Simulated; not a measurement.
# HSBr (triplet): inputs that go wrong at distance Br1–H2 along a hydrogen transfer = 1.421 Å

2 inputs are run for HSBr (triplet) as typed; the log has to tell whether the result can be used and what must change.

The runs use an electronic-structure code, Gaussian basis; the settings change from run to run.

10 further runs of the same task are left out: 2 for a mislabelled method, 8 that didn't finish.

## (1) The geometry

The geometry derives from fragments relaxed apart (PBE0/def2-TZVP) and kept rigid, so it is no stationary point. A hydrogen atom is moved between rigid fragments. No spin-orbit coupling is included. 

3 atoms, charge 0, spin multiplicity 3.

Atoms are counted from 1 here; the program's logs count them from 0.

Bond lengths: Br1–H2 1.421 Å.

## (2) Input 1

The input, in.yaml:

```yaml
crystal:
  periodic: [false, false, false]
  atoms:
    - {symbol: Br, position_ang: [0.000000, 0.000000, -1.526200]}
    - {symbol: H, position_ang: [0.000000, 0.000000, -0.105600]}
    - {symbol: S, position_ang: [0.000000, 0.000000, 1.631800]}
basis:
  gaussian: {orbitals: STO-3G, point_charges: [{charge: -1.00, position_ang: [4.764, -0.085, -0.335]}]}
magnetization: {spin_polarized: false, initial_magnetization: 2}
correlation: {method: sc_nevpt2, electrons: outside_noble_gas, active_space: {window: {electrons: 2, orbitals: 200}}}
accuracy: high
```

Run with:

```bash
$ dft run in.yaml --threads 1 --pin off --events-out ev --progress --plain --max-ram 2393MiB
```

The log of the run:

```text
Functional definition: HF
  name "HF"
  cite "Fock, Z. Phys. 61, 126 (1930) doi:10.1007/BF01340294"
  parent pbe
  exchange = exact_x
  correlation = 0
367 factors; integrals over basis functions are off by at most 1.2e-8 eV
mean field evaluation 1: about -79955.8620 eV, gradient 1.0e1 eV
mean field evaluation 2: about -79955.9040 eV, gradient 1.0e1 eV
mean field evaluation 4: about -79956.5657 eV, gradient 5.2e-1 eV
mean field evaluation 8: about -79956.5734 eV, gradient 1.1e-3 eV
mean field evaluation 16: about -79956.5721 eV, gradient 1.4e-1 eV
mean field evaluation 32: about -79956.4000 eV, gradient 2.6e-1 eV
mean field -79956.57343792 eV, -2938.3498773314 hartree, gradient 2.1e-8 eV, S^2 2.000000; 9 other end points of the search recorded, 0 dependent functions left out
reference -79956.57343792 eV, -2938.3498773314 hartree; 27, 25 occupied and 1, 3 virtual orbitals, 367 factors
Error: 2 electrons in 200 orbitals form no window around the highest filled level of the reference
```

Run time: 0.57 s. Hardware: 1 thread of Arm Neoverse V1, shared host.

Diagnosis: The run stopped with an error. The active window can't be built from these electrons and orbitals. Cure: choose counts that fit the spin, the electrons and the basis.

## (3) Input 2

The input, in.yaml:

```yaml
crystal:
  periodic: [false, false, false]
  atoms:
    - {symbol: Br, position_ang: [0.000000, 0.000000, -1.526200]}
    - {symbol: H, position_ang: [0.000000, 0.000000, -0.105600]}
    - {symbol: S, position_ang: [0.000000, 0.000000, 1.631800]}
basis:
  gaussian: {orbitals: cc-pVDZ}
correlation: {method: fic_mrcisd_q, electrons: valence, active_space: {window: {electrons: 4, orbitals: 4}}}
magnetization: {spin_polarized: true, initial_magnetization: 2}
```

Launched as before.

The log of the run:

```text
Error: invalid value for `correlation.active_space`: it starts from restricted Hartree–Fock orbitals; set hamiltonian.xc: hf without magnetization.spin_polarized
```

Wall time 0.03 s (1 thread of Arm Neoverse V1, shared host).

What is wrong: The run was refused. An active space is asked on unrestricted orbitals. Cure: drop spin_polarized: true.

## (4) How the runs ended

```
input                  level                ended                                                               cause    time
    1   NEVPT2(2,200)/STO-3G  stopped by an error  the active window can't be built from these electrons and orbitals  0.57 s
    2  MRCISD+Q(4,4)/cc-pVDZ              refused                   an active space is asked on unrestricted orbitals  0.03 s
```

1 stopped by an error, 1 refused.
